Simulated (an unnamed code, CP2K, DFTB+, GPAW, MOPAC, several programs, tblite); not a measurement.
# What cheap methods get right for Ba2ZrS4

Aim: run Ba2ZrS4 through methods of unlike cost and see what each gets, and at what price.

Method: no spin polarisation, static lattice; gaps from single points on the cell relaxed beforehand with r²SCAN, in MOPAC, tblite, CP2K, the unnamed code (versions at each run).


**1. The structure to begin with**

Symmetry: I4/mmm, No. 139, tetragonal system. The conventional cell has a = 4.982 Å, b = 4.982 Å, c = 15.820 Å, α = 90.00°, β = 90.00°, γ = 90.00°. Ba (site symmetry 4mm) has 9 S at 3.09 to 3.54 Å as nearest neighbours. Zr (site symmetry 4/mmm) is surrounded by 6 S at 2.49 to 2.58 Å. Around S (site symmetry mmm) lie 2 Zr at 2.49 Å and 4 Ba at 3.35 Å. S (site symmetry 4mm) has 1 Zr at 2.58 Å and 5 Ba at 3.09 to 3.54 Å as nearest neighbours.

As a file:

```
CELL_PARAMETERS angstrom
-2.49121 2.49121 7.91017
2.49121 -2.49121 7.91017
2.49121 2.49121 -7.91017
ATOMIC_POSITIONS crystal
Ba 0.64180 0.64180 0.00000
Ba 0.35820 0.35820 0.00000
Zr 0.00000 0.00000 0.00000
S 0.50000 0.00000 0.50000
S 0.00000 0.50000 0.50000
S 0.83683 0.83683 0.00000
S 0.16317 0.16317 0.00000
```

The structure type (database structure) is imposed and need not be the compound's stable one.

**Question.** The methods are PM7, GFN2-xTB (tblite), PBE/DZVP, PBE/SZV, coarse PBE, PBE, r2SCAN. What gap does r2SCAN give on this cell, and which other methods (full PBE left aside) come nearest to r2SCAN and farthest in gap, volume and bulk modulus?

| quantity | value |
| --- | --- |
| r2SCAN | gap 0.92 eV, 28.05 Å³/atom, B₀ 65 GPa |
| gap: nearest and farthest of the other methods | coarse PBE (-0.31 eV), PM7 (+2.46 eV) |
| volume: nearest and farthest of the other methods | coarse PBE (+0.7 %), PBE/SZV (+1.6 %) |
| bulk modulus: nearest and farthest of the other methods | PBE/SZV (-4 %), coarse PBE (-7 %) |

For the gap, of the 5 methods compared (full PBE left aside), coarse PBE comes nearest to r2SCAN and PM7 is farthest. For the volume, of the 2 methods compared (full PBE left aside), coarse PBE comes nearest to r2SCAN and PBE/SZV is farthest. For the bulk modulus, of the 2 methods compared (full PBE left aside), PBE/SZV comes nearest to r2SCAN and coarse PBE is farthest. A minimal basis or a coarse cutoff and mesh shifts results by its own error, so closeness to r2SCAN can be chance. Cluster runs see only the k-points that fold onto the zone centre, so their gaps can miss the band edges. No volume is given for PM7, GFN2-xTB (tblite), PBE/DZVP, which can hide a larger miss. CPU times: 6.8 s (coarse PBE); r2SCAN itself, 70 s. GFN2-xTB (tblite) disagrees with r2SCAN even on whether there is a gap. r2SCAN is a yardstick, not the truth: it usually gives gaps below the measured ones. Spin-orbit coupling is left out throughout.

Hardware for the timed runs behind this: 1 to 2 threads of Intel Xeon Platinum 8259CL (Skylake/Cascade Lake). The hosts were shared with other jobs. The unnamed code was a development build.
